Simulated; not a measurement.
Crystal: TeAs.

```
CELL_PARAMETERS angstrom
0.00000 2.96767 2.96767
2.96767 0.00000 2.96767
2.96767 2.96767 0.00000
ATOMIC_POSITIONS crystal
Te 0.50000 0.50000 0.50000
As 0.00000 0.00000 0.00000
```

The cell comes from a database or a generator and needn't be the stable form of this composition.

```yaml
Program: an electronic-structure code
Task: relaxation of cell and atoms
Functional: HSEsol
Potentials_or_basis: built-in PAW
Cutoff: "420 eV (not typed: the program's choice for these potentials)"
k_mesh: 4 × 4 × 4
Occupations: fermi-dirac, width 0.05 eV
Spin: no spin polarisation
```

At the start: volume 26.14 Å³/atom.

Question: Where does the relaxation end?

Answer: It ends after 6 steps and the volume is 24.46 Å³/atom (-6.4 %); space group Fm-3m (No. 225, to 0.05 Å).

Step by step:
```csv
step,energy change (eV),largest force (eV/Å),volume (Å³)
1,0.0000,0.0000,52.27
2,-0.0120,0.0000,46.24
3,-0.0478,0.0000,49.22
4,-0.0482,0.0000,48.96
5,-0.0483,0.0000,48.91
6,-0.0473,0.0000,48.91
```

Final structure:
```yaml
crystal:
  lattice:
    - [0.00000, 2.90266, 2.90266]
    - [2.90266, 0.00000, 2.90266]
    - [2.90266, 2.90266, 0.00000]
  atoms:
    - { symbol: Te, position: [0.50000, 0.50000, 0.50000] }
    - { symbol: As, position: [0.00000, 0.00000, 0.00000] }
```

Caveat: the k mesh is coarse (spacing up to 0.46 Å⁻¹), so the values aren't converged, least of all with exact exchange; the plane-wave basis is chosen anew once the cell has moved, so the energies of steps on either side of that aren't comparable; the PAW data sets come from PBE, with cores solved anew for the run's functional, which leaves a small shift of forces and pressure.

Time and hardware: the HSEsol cell relaxation behind this (2 atoms in its input) took 77 s (wall time) on one NVIDIA H100 GPU, with 2 threads of AMD EPYC 7R13 (Zen 3). The host was shared, and the program was a development build.
